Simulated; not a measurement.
Program: an electronic-structure code.

Input file:

```yaml
accuracy: low
crystal:
  lattice:
    - [9.177374, 0.0, 0.0]
    - [0.0, 9.177374, 0.0]
    - [0.0, 0.0, 9.177374]
  atoms:
    - { symbol: Rb, position: [0.72230481, 0.74591411, 0.71045517] }
    - { symbol: Rb, position: [0.31619712, 0.25304756, 0.26119556] }
    - { symbol: "Y", position: [0.48759389, 0.47909018, 0.50484411] }
    - { symbol: Ag, position: [-0.00755604, -0.00563764, 0.00120504] }
    - { symbol: F, position: [0.26419429, 0.41315211, 0.43430329] }
    - { symbol: F, position: [0.53533346, 0.49540542, 0.26300517] }
    - { symbol: F, position: [0.73367965, 0.47256876, 0.52794175] }
    - { symbol: F, position: [0.50983214, 0.25561653, 0.52198233] }
    - { symbol: F, position: [0.47771199, 0.69945579, 0.53498094] }
    - { symbol: F, position: [0.488382, 0.48786155, 0.74585055] }
    - { symbol: Rb, position: [0.21716037, 0.26912766, 0.78876286] }
    - { symbol: Rb, position: [0.79474848, 0.76220841, 0.25101418] }
    - { symbol: "Y", position: [0.03726053, 0.01640317, 0.49527121] }
    - { symbol: Ag, position: [0.48563754, 0.51893529, -0.01671442] }
    - { symbol: F, position: [0.76573646, 0.04490844, 0.51992216] }
    - { symbol: F, position: [0.03552628, -0.03400775, 0.2709196] }
    - { symbol: F, position: [0.25062221, 0.07195605, 0.50052253] }
    - { symbol: F, position: [0.08876019, 0.78677638, 0.51794971] }
    - { symbol: F, position: [0.04136903, 0.22275083, 0.5422587] }
    - { symbol: F, position: [0.0002133, -0.03210477, 0.72201198] }
    - { symbol: Rb, position: [0.31233172, 0.77883738, 0.27982803] }
    - { symbol: Rb, position: [0.75320733, 0.22692651, 0.74818677] }
    - { symbol: "Y", position: [-0.04593611, 0.47852405, -0.02603518] }
    - { symbol: Ag, position: [0.5145074, -0.01010378, 0.53795777] }
    - { symbol: F, position: [0.69673504, 0.4984171, -0.09997886] }
    - { symbol: F, position: [0.0196864, 0.52625194, 0.75065169] }
    - { symbol: F, position: [0.16040628, 0.44597474, 0.04526991] }
    - { symbol: F, position: [-0.08559456, 0.24536074, -0.01215096] }
    - { symbol: F, position: [-0.03879742, 0.72213504, -0.01159183] }
    - { symbol: F, position: [-0.07243226, 0.50973313, 0.2214992] }
    - { symbol: Rb, position: [0.74672483, 0.28097013, 0.25730868] }
    - { symbol: Rb, position: [0.20681914, 0.74256231, 0.78756775] }
    - { symbol: "Y", position: [0.4792108, -0.01924248, 0.00191302] }
    - { symbol: Ag, position: [0.03871343, 0.55614245, 0.43595255] }
    - { symbol: F, position: [0.25564682, -0.02380473, -0.04176161] }
    - { symbol: F, position: [0.45984678, -0.09750301, 0.76407797] }
    - { symbol: F, position: [0.72732097, -0.06222531, 0.03241052] }
    - { symbol: F, position: [0.45610468, 0.7439635, 0.04521179] }
    - { symbol: F, position: [0.49618143, 0.21273564, -0.05800488] }
    - { symbol: F, position: [0.43911838, 0.00126764, 0.23192648] }
basis:
  ecutwfc: 420.0
kpoints:
  mp_grid: { grid: [1, 1, 1] }
hamiltonian:
  xc: lda
scf:
  occupations: { method: fermi_dirac, width: 0.05 }
  lower_state_search: "off"
  max_iter: 65
md:
  timestep: -0.5
  n_steps: 25
  ensemble: nve
  temperature: 1560.0
  initial_velocities: maxwell_boltzmann
  seed: 817303
```

Run as:

```bash
$ dft run input.yaml --threads 2 --pin off --max-ram 5120MiB --backend cpu --events-out ev --progress --plain --runs-dir out
```

Q: Does this input run?

A: The input was rejected before any iteration.

```
Error: invalid value for `md.timestep`: must be finite and > 0; got -0.5 fs
```

Time and hardware: the LDA dynamics run behind this (40 atoms in its input) lasted 0.02 s of wall time on 2 threads of Intel Xeon Platinum 8375C (Ice Lake). The host was shared, so the time is rough. The program was a development build.
